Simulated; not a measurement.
# CH₇N₂Sc: one molecule under many settings, part 2 of 2

Gaussian basis; the settings change from run to run. The steps go on from the part before.

## Step 9: PBEsol/6-31G

Options: coordinates scaled by 0.92, D4 dispersion.

Contents of in.yaml:

```yaml
crystal:
  periodic: [false, false, false]
  atoms:
    - {symbol: C, position_ang: [-1.183097, 1.325997, -0.025102]}
    - {symbol: Sc, position_ang: [0.168895, -0.187995, 0.002780]}
    - {symbol: N, position_ang: [0.612931, -0.972730, 1.591458]}
    - {symbol: N, position_ang: [0.929935, -0.750456, -1.559791]}
    - {symbol: H, position_ang: [-1.056425, 1.949436, -0.809737]}
    - {symbol: H, position_ang: [-1.146756, 1.894032, 0.809631]}
    - {symbol: H, position_ang: [-2.130505, 0.977798, -0.088952]}
    - {symbol: H, position_ang: [1.214026, -1.671371, 1.727261]}
    - {symbol: H, position_ang: [0.274581, -0.737246, 2.427701]}
    - {symbol: H, position_ang: [0.760649, -0.395795, -2.405237]}
    - {symbol: H, position_ang: [1.555757, -1.431662, -1.670011]}
basis:
  gaussian: {orbitals: 6-31G}
hamiltonian: {xc: {name: PBEsol}, dispersion: d4}
output: {forces: true}
```

Started as:

```sh
dft run in.yaml --threads 4 --pin off --events-out ev --progress --plain --max-ram 10444MiB
```

Log (excerpt; [...] marks lines left out):

```text
Functional definition: PBEsol
  name "PBEsol"
  cite "Perdew et al., Phys. Rev. Lett. 100, 136406 (2008) doi:10.1103/PhysRevLett.100.136406"
  cite "Perdew, Burke & Ernzerhof, Phys. Rev. Lett. 77, 3865 (1996) doi:10.1103/PhysRevLett.77.3865"
  parent pbesol
[...]
1015 factors; integrals over basis functions are off by at most 2.0e-4 eV
[...]
mean field -24775.68879445 eV, -910.4897696310 hartree, gradient 8.6e-6 eV, S^2 0.000000; 0 other end points of the search recorded, 0 dependent functions left out
[...]
reference -24775.68888029 eV, -910.4897727854 hartree; 24, 24 occupied and 46, 46 virtual orbitals, 1015 factors
Total energy: -24775.75586557 eV, -910.4922344492 hartree
Atom 0 at    -1.183097     1.325997    -0.025102 Å, force     1.219448    -1.254285     0.016774 eV/Å
Atom 1 at     0.168895    -0.187995     0.002780 Å, force    -1.037907     1.145864    -0.027011 eV/Å
Atom 2 at     0.612931    -0.972730     1.591458 Å, force    -0.431980     0.774113    -1.778579 eV/Å
Atom 3 at     0.929935    -0.750456    -1.559791 Å, force    -0.787132     0.523620     1.751217 eV/Å
Atom 4 at    -1.056425     1.949436    -0.809737 Å, force     0.663026     2.555064    -3.369849 eV/Å
Atom 5 at    -1.146756     1.894032     0.809631 Å, force     0.275882     2.314125     3.586967 eV/Å
Atom 6 at    -2.130505     0.977798    -0.088952 Å, force    -3.932414    -1.624826    -0.271600 eV/Å
Atom 7 at     1.214026    -1.671371     1.727261 Å, force     3.708204    -4.263349     0.532913 eV/Å
Atom 8 at     0.274581    -0.737246     2.427701 Å, force    -2.236985     1.662472     4.932273 eV/Å
Atom 9 at     0.760649    -0.395795    -2.405237 Å, force    -1.239637     2.366285    -4.996224 eV/Å
Atom 10 at     1.555757    -1.431662    -1.670011 Å, force     3.799496    -4.199083    -0.376881 eV/Å
Dipole moment:     0.222062    -0.252754     0.005678 e Å
```

Run time: 1.1 s. Hardware: 4 threads of Arm Neoverse V2, shared host.

Largest force 5.675 eV/Å, dipole 1.62 D.

## Step 10: r2SCANh/ANO-RCC-VTZP

Set apart from the defaults: charge +1, multiplicity 2, atoms shaken by 0.15 Å, D3(BJ) dispersion.

Contents of in.yaml:

```yaml
crystal:
  periodic: [false, false, false]
  atoms:
    - {symbol: C, position_ang: [-1.130241, 1.203406, -0.112340]}
    - {symbol: Sc, position_ang: [0.151305, -0.234012, 0.199197]}
    - {symbol: N, position_ang: [0.705607, -1.162748, 1.748717]}
    - {symbol: N, position_ang: [1.236075, -0.855247, -1.578377]}
    - {symbol: H, position_ang: [-1.120269, 2.199787, -0.990524]}
    - {symbol: H, position_ang: [-1.427951, 2.146182, 0.723734]}
    - {symbol: H, position_ang: [-2.192925, 1.394297, -0.339771]}
    - {symbol: H, position_ang: [1.335672, -2.128586, 1.881467]}
    - {symbol: H, position_ang: [0.376660, -0.921353, 2.709492]}
    - {symbol: H, position_ang: [0.773569, -0.255324, -2.494077]}
    - {symbol: H, position_ang: [1.898678, -1.454750, -1.623646]}
basis:
  gaussian: {orbitals: ANO-RCC-VTZP}
total_charge: 1
magnetization: {spin_polarized: true, initial_magnetization: 1}
hamiltonian: {xc: {name: r2SCANh}, dispersion: d3bj}
```

Launched as before.

Log (excerpt; [...] marks lines left out):

```text
Warning: the engine holds no damping parameters fitted to this dispersion correction and functional, so the run takes those fitted to r2scanh beside the three-body term, which d3bj leaves out (hamiltonian.dispersion, under Limitations)
Functional definition: r2SCANh
  name "r2SCANh"
  cite "Bursch, Neugebauer, Ehlert & Grimme, J. Chem. Phys. 156, 134105 (2022) doi:10.1063/5.0086040"
  cite "Furness, Kaplan, Ning, Perdew & Sun, J. Phys. Chem. Lett. 11, 8208 (2020) doi:10.1021/acs.jpclett.0c02405"
  cite "Furness, Kaplan, Ning, Perdew & Sun, J. Phys. Chem. Lett. 11, 9248 (2020) doi:10.1021/acs.jpclett.0c03077"
  parent r2scan
[...]
1618 factors; their error is unknown
[...]
mean field -24918.35806290 eV, -915.7327685417 hartree, gradient 7.1e-6 eV, S^2 0.756610; 4 other end points of the search recorded, 0 dependent functions left out
reference -24918.35808047 eV, -915.7327691874 hartree; 24, 23 occupied and 223, 224 virtual orbitals, 1618 factors
Total energy: -24918.41547473 eV, -915.7348783876 hartree
Relativity: scalar
```

Wall time 30 s (4 threads of Arm Neoverse V2, shared host); peak memory 1.2 GiB.

⟨S²⟩ 0.757.

## Step 11: All runs side by side

| level | charge | multiplicity | geometry | functions | energy (eV) | time |
| --- | --- | --- | --- | --- | --- | --- |
| revPBE0/x2c-TZVPPall | 0 | 1 | relaxed | 255 | -24929.446 | 4 s |
| B2PLYP/STO-3G | -1 | 2 | scaled, point charge | 40 | -24555.530 | 0.9 s |
| PBEsol/6-31G* | 0 | 1 | shaken, point charge | 95 | -24775.621 | 3.7 s |
| PBE0-DH/cc-pVTZ | 0 | 1 | shaken | 256 | -24822.611 | 15 s |
| B3LYP5/6-31G | 0 | 1 | shaken | 70 | -24825.844 | 1.3 s |
| wB97X/6-31G | 0 | 1 | shaken | 70 | -24822.487 | 3.1 s |
| B2PLYP/cc-pVTZ-DK | 0 | 1 | relaxed | 256 | -24926.247 | 17 s |
| PBEsol/6-31G | 0 | 1 | scaled | 70 | -24775.756 | 1.1 s |
| r2SCANh/ANO-RCC-VTZP | 1 | 2 | shaken | 247 | -24918.415 | 30 s |

## Step 12: Results

This closing draws on all 2 parts.

```
                                         quantity                       value
                                             runs                           9
                                         quickest        B2PLYP/STO-3G, 0.9 s
                                          slowest  r2SCANh/ANO-RCC-VTZP, 30 s
spread of total energies, same state and geometry                      3.2 eV
                  dipole, same state and geometry              1.37 to 1.49 D
```

**Reading.** r2SCANh/ANO-RCC-VTZP took 33 times as long as B2PLYP/STO-3G. The jobs differ in tasks and options as well as level. At the PBE0-D4/def2-TZVP geometry and in the same state, runs without warnings or point charges leave forces up to 0.24 eV/Å (B2PLYP/cc-pVTZ-DK), against 32.8 eV/Å where the atoms were moved.
